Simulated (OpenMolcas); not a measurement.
# Pd⁴⁺ among point charges: CASSCF and CASPT2 levels and susceptibility

Aim: the splitting of the states of Pd⁴⁺ in the field of 8 point charges, its lowest levels with spin-orbit coupling and its magnetic susceptibility.

The numbers are computed with OpenMolcas 26.06 (state-averaged CASSCF and CASPT2, spin-orbit coupling by RASSI with atomic mean-field integrals), except any that are marked as measured or tabulated.

### Step 1. What is computed

| Item | Value |
| --- | --- |
| Species | Pd⁴⁺ (palladium, Z = 46, 42 electrons) |
| Basis | ANO-RCC-VDZP [6s5p3d1f], 43 functions |
| Scalar Hamiltonian | DKH2, point nucleus |
| Inactive shells | 1s 2s 2p 3s 3p 3d 4s 4p |
| Active space | 6 electrons in 5 orbitals (4d) |
| Some configurations of this space | 4d6 |
| Orbitals | optimised for each spin and parity, averaged over all roots |

Outer shells as boxes (Hund's rule):

4d6
```
4d [↑↓][↑ ][↑ ][↑ ][↑ ]
```

The ion sits among 8 point charges of -1 e arranged as a cube (Oh), 1.96 Å from the ion.

Each step is its own input file, run in one work folder so that later steps find the files of earlier ones. Labels, J, g values, rates, χT and fits are worked out afterwards by a script from the matrices that RASSI stores. The input lists half of the charges; inversion (Group=XYZ) makes the rest.

### Step 2. GATEWAY and SEWARD: basis and integrals

a.inp reads:

```
&GATEWAY
Coord
1

Pd 0.0 0.0 0.0
Basis=ANO-RCC-VDZP
Group=XYZ
NoMove
AngMom=0.0 0.0 0.0
AMFI
XField
4 Angstrom 0
1.131607 1.131607 1.131607 -1.000000
1.131607 1.131607 -1.131607 -1.000000
1.131607 -1.131607 1.131607 -1.000000
1.131607 -1.131607 -1.131607 -1.000000
&SEWARD
```

Launch:

```sh
$ OMP_NUM_THREADS=1 MOLCAS_MEM=1689 MOLCAS_PROJECT=a pymolcas a.inp > a.log
```

The program printed:

```text
Basis set label: PD.ANO-RCC...6S5P3D1F.

      Electronic valence basis set:
      ------------------
      Associated Effective Charge  46.000000 au
      Associated Actual Charge     46.000000 au
      Nuclear Model: Point charge

      Shell  nPrim  nBasis  Cartesian Spherical Contaminant
         s      21       6        X
         p      18       5        X
         d      13       3                 X
         f       6       1                 X
                  Relativistic Douglas-Kroll-Hess integrals:
                    - DKH order of Hamiltonian: 2
                    - DKH order of Properties : 0
                  Atomic mean-field integrals
```

### Step 3. Reference wave functions, quintets of even parity, 5 roots

a.inp reads:

```
&RASSCF
FileOrb=start.orb
Symmetry=1
Spin=5
nActEl=6 0 0
Inactive=9 9
Ras2=5 0
CIRoot=5 5 1
SDav=5
CIMx=300
Iter=120 100
PrWF=0.3
OrbListing=Nothing
MaxOrb=0
>>> COPY $Project.JobIph JOB001
```

start.orb holds the contracted functions of the basis, ordered by shell, or the orbitals of the step before.

The program printed, cut to the lines that bear on the results:

```text
[...]
      Number of active orbitals                  5
[...]
      Spin quantum number                      2.0
[...]
      Active orbitals                            5   0
[...]
      Number of CSFs                             5
      Number of root(s) required                 5
[...]
      Convergence after  7 iterations
[...]
      Natural orbitals and occupation numbers for root  1
      sym 1:   1.000000   1.000000   1.000000   1.000000   2.000000
      Natural orbitals and occupation numbers for root  2
      sym 1:   1.000000   1.000000   2.000000   1.000000   1.000000
      Natural orbitals and occupation numbers for root  3
      sym 1:   2.000000   1.000000   1.000000   1.000000   1.000000
::    RASSCF root number  1 Total energy:  -5046.81477028
::    RASSCF root number  2 Total energy:  -5046.81477028
::    RASSCF root number  3 Total energy:  -5046.80009289
::    RASSCF root number  4 Total energy:  -5046.80009289
::    RASSCF root number  5 Total energy:  -5046.80009289
```

### Step 4. CASSCF: triplets of even parity, 45 roots

a.inp reads:

```
&RASSCF
FileOrb=start.orb
Symmetry=1
Spin=3
nActEl=6 0 0
Inactive=9 9
Ras2=5 0
CIRoot=45 45 1
SDav=45
CIMx=300
Iter=120 100
PrWF=0.3
OrbListing=Nothing
MaxOrb=0
>>> COPY $Project.JobIph JOB002
```

The program printed, cut to the lines that bear on the results:

```text
[...]
      Number of active orbitals                  5
[...]
      Spin quantum number                      1.0
[...]
      Active orbitals                            5   0
[...]
      Number of CSFs                            45
      Number of root(s) required                45
[...]
      Convergence after  7 iterations
[...]
      Natural orbitals and occupation numbers for root  1
      sym 1:   1.858161   0.372736   1.008606   0.998690   1.761807
      Natural orbitals and occupation numbers for root  2
      sym 1:   0.373112   1.759154   1.013811   0.993643   1.860281
      Natural orbitals and occupation numbers for root  3
      sym 1:   1.010160   1.849301   0.997655   0.369386   1.773499
::    RASSCF root number  1 Total energy:  -5046.72303640
::    RASSCF root number  2 Total energy:  -5046.72303640
::    RASSCF root number  3 Total energy:  -5046.72303640
[...]
::    RASSCF root number 27 Total energy:  -5046.68274236
::    RASSCF root number 28 Total energy:  -5046.67799756
::    RASSCF root number 29 Total energy:  -5046.67799756
::    RASSCF root number 30 Total energy:  -5046.67799756
```

### Step 5. CASSCF: singlets of even parity, 50 roots

a.inp reads:

```
&RASSCF
FileOrb=start.orb
Symmetry=1
Spin=1
nActEl=6 0 0
Inactive=9 9
Ras2=5 0
CIRoot=50 50 1
SDav=50
CIMx=300
Iter=120 100
PrWF=0.3
OrbListing=Nothing
MaxOrb=0
>>> COPY $Project.JobIph JOB003
```

The program printed, cut to the lines that bear on the results:

```text
[...]
      Number of active orbitals                  5
[...]
      Spin quantum number                      0.0
[...]
      Active orbitals                            5   0
[...]
      Number of CSFs                            50
      Number of root(s) required                50
[...]
      Convergence after  7 iterations
[...]
      Natural orbitals and occupation numbers for root  1
      sym 1:   1.682185   1.144698   0.656765   0.774739   1.741613
      Natural orbitals and occupation numbers for root  2
      sym 1:   1.741613   0.572771   1.060703   0.942729   1.682185
      Natural orbitals and occupation numbers for root  3
      sym 1:   1.898697   0.400678   0.887570   1.122721   1.690335
::    RASSCF root number  1 Total energy:  -5046.67445719
::    RASSCF root number  2 Total energy:  -5046.67445719
::    RASSCF root number  3 Total energy:  -5046.67433695
[...]
::    RASSCF root number 27 Total energy:  -5046.61280580
::    RASSCF root number 28 Total energy:  -5046.61280580
::    RASSCF root number 29 Total energy:  -5046.59236006
::    RASSCF root number 30 Total energy:  -5046.59236006
```

### Step 6. State interaction with spin-orbit coupling

a.inp reads:

```
&RASSI
NrOfJobIphs=3 5 45 50
1 2 3 4 5
1 2 3 4 5 6 7 8 9 10 11 12 13 14 15 16 17 18 19 20 21 22 23 24 25 26 27
28 29 30 31 32 33 34 35 36 37 38 39 40 41 42 43 44 45
1 2 3 4 5 6 7 8 9 10 11 12 13 14 15 16 17 18 19 20 21 22 23 24 25 26 27
28 29 30 31 32 33 34 35 36 37 38 39 40 41 42 43 44 45 46 47 48 49 50
IphNames
JOB001
JOB002
JOB003
EJob
SpinOrbit
DIPRint=1.0
SOCoupling=1000.0
Subsets=2
Property=9
'ANGMOM' 1 'ANGMOM' 2 'ANGMOM' 3 'MLTPL  1' 1 'MLTPL  1' 2 'MLTPL  1' 3
'AMFI' 1 'AMFI' 2 'AMFI' 3
SOProperty=3
'ANGMOM' 1 'ANGMOM' 2 'ANGMOM' 3
```

Launch:

```sh
$ OMP_NUM_THREADS=1 MOLCAS_MEM=1689 MOLCAS_PROJECT=a pymolcas a.inp > a.log
```

The program printed, cut to the lines that bear on the results:

```text
SPIN-FREE ENERGIES:
  (Shifted by EMIN (a.u.) =      -5046.8147702838)
 SF State       Relative EMIN(au)   Rel lowest level(eV)    D:o, cm**(-1)      L_eff
     1             0.0000000000        0.0000000000              0.0000         2.0
     2             0.0000000000        0.0000000000              0.0000         2.0
     3             0.0146773969        0.3993923148           3221.3163         2.0
     4             0.0146773969        0.3993923148           3221.3163         2.0
     5             0.0146773969        0.3993923148           3221.3163         2.0
     6             0.0917338861        2.4962062073          20133.2608         4.6
     7             0.0917338861        2.4962062073          20133.2608         4.6
     8             0.0917338861        2.4962062073          20133.2608         4.6
     9             0.0982115503        2.6724724295          21554.9438         5.0
    10             0.0982115503        2.6724724295          21554.9438         5.0
[...]
Eigenvalues of complex Hamiltonian:
   -----------------------------------
  (Shifted by EMIN (a.u.) =      -5046.8147702838)
 SO State       Relative EMIN(au)   Rel lowest level(eV)    D:o, cm**(-1)     J-value
     1            -0.0073146284        0.0000000000              0.0000         3.0
     2            -0.0066412008        0.0183248995            147.8003         3.5
     3            -0.0066412008        0.0183248995            147.8003         3.5
     4            -0.0066412008        0.0183248995            147.8003         1.6
     5            -0.0060478977        0.0344694988            278.0153         3.0
     6            -0.0060478977        0.0344694988            278.0153         2.9
     7            -0.0043708188        0.0801051400            646.0915         3.1
     8            -0.0043708188        0.0801051400            646.0915         2.7
     9            -0.0043708188        0.0801051400            646.0915         2.7
    10            -0.0013022790        0.1636043617           1319.5582         2.4
    11             0.0075905006        0.4055892241           3271.2977         2.6
[...]
```

These steps: 20 s of run time, 1 thread of Arm Neoverse V2, shared host.

States without spin-orbit coupling:

| state | degeneracy | E (cm-1) | free-ion L (%) |
| --- | --- | --- | --- |
| 5E | 2 | 0 | D (100) |
| 5T2 | 3 | 3221 | D (100) |
| 3T1 | 3 | 20133 | H (78) |
| 3E | 2 | 21555 | H (97) |
| 3T2 | 3 | 23007 | H (78) |
| 3T1 | 3 | 23136 | H (54) |
| 3A2 | 1 | 24928 | F (100) |
| 3T1 | 3 | 25200 | H (53) |
| 3T2 | 3 | 26340 | F (72) |
| 3A1 | 1 | 26403 | G (100) |
| 3E | 2 | 27837 | G (94) |
| 3T1 | 3 | 28017 | G (70) |
| 3T1 | 3 | 28977 | F (41) |
| 3T2 | 3 | 30018 | G (91) |
| 1E | 2 | 30795 | I (91) |
| 1T2 | 3 | 30822 | I (74) |
| 1A2 | 1 | 32206 | I (100) |
| 1T2 | 3 | 33001 | G (52) |
| 1A1 | 1 | 33180 | I (56) |
| 1T1 | 3 | 33525 | I (65) |
| 3E | 2 | 34845 | D (96) |
| 1T2 | 3 | 35097 | I (78) |
| 3T2 | 3 | 36019 | D (98) |
| 1E | 2 | 36114 | G (93) |

With spin-orbit coupling:

| E (cm-1) | Degeneracy | Label | 2S+1 |
| --- | --- | --- | --- |
| 0.0 | 1 | A1 | 5 |
| 147.8 | 3 | T1 | 5 |
| 278.0 | 2 | E | 5 |
| 646.1 | 3 | T2 | 5 |
| 1320 | 1 | A2 | 5 |
| 3271 | 3 | T2 | 5 |
| 4245 | 3 | T1 | 5 |
| 4556 | 2 | E | 5 |
| 5411 | 3 | T2 | 5 |
| 5778 | 3 | T1 | 5 |
| 6060 | 1 | A1 | 5 |
| 20183 | 3 | T2 | 3 |
| 20679 | 1 | A1 | 3 |
| 20708 | 2 | E | 3 |
| 20849 | 3 | T1 | 3 |
| 22062 | 3 | T2 | 3 |
| 22356 | 3 | T1 | 3 |
| 22589 | 3 | T2 | 3 |
| 22754 | 2 | E | 3 |
| 23028 | 2 | E | 3 |
| 23255 | 1 | A2 | 3 |
| 23614 | 3 | T2 | 3 |
| 24040 | 3 | T1 | 3 |
| 24248 | 3 | T1 | 3 |

The table of states holds 24 of 43 computed; the rest, higher up, is left out.

Powder χT (cm³ K/mol): 0.10 at 2 K, 0.24 at 5 K, 0.48 at 10 K, 0.97 at 20 K, 2.34 at 50 K, 3.66 at 100 K, 4.16 at 150 K, 4.38 at 200 K, 4.51 at 250 K, 4.59 at 300 K.

Orbitals of the lowest block (energies include the constant potential of the surroundings):

| shell | space | energy (hartree) | mean occupation | ⟨r²⟩ (bohr²) |
| --- | --- | --- | --- | --- |
| 1s | inactive | -899.0368 | 2.000 | 0.00133 |
| 2s | inactive | -134.3736 | 2.000 | 0.0224 |
| 2p | inactive | -120.3060 | 6.000 | 0.0177 |
| 3s | inactive | -25.5662 | 2.000 | 0.163 |
| 3p | inactive | -20.8099 | 6.000 | 0.165 |
| 3d | inactive | -13.2316 | 10.000 | 0.151 |
| 4s | inactive | -3.8149 | 2.000 | 1.02 |
| 4p | inactive | -2.3285 | 6.000 | 1.18 |
| 4d | RAS2 |  | 6.000 | 1.83 |

(Continued in part 2 of 2.)
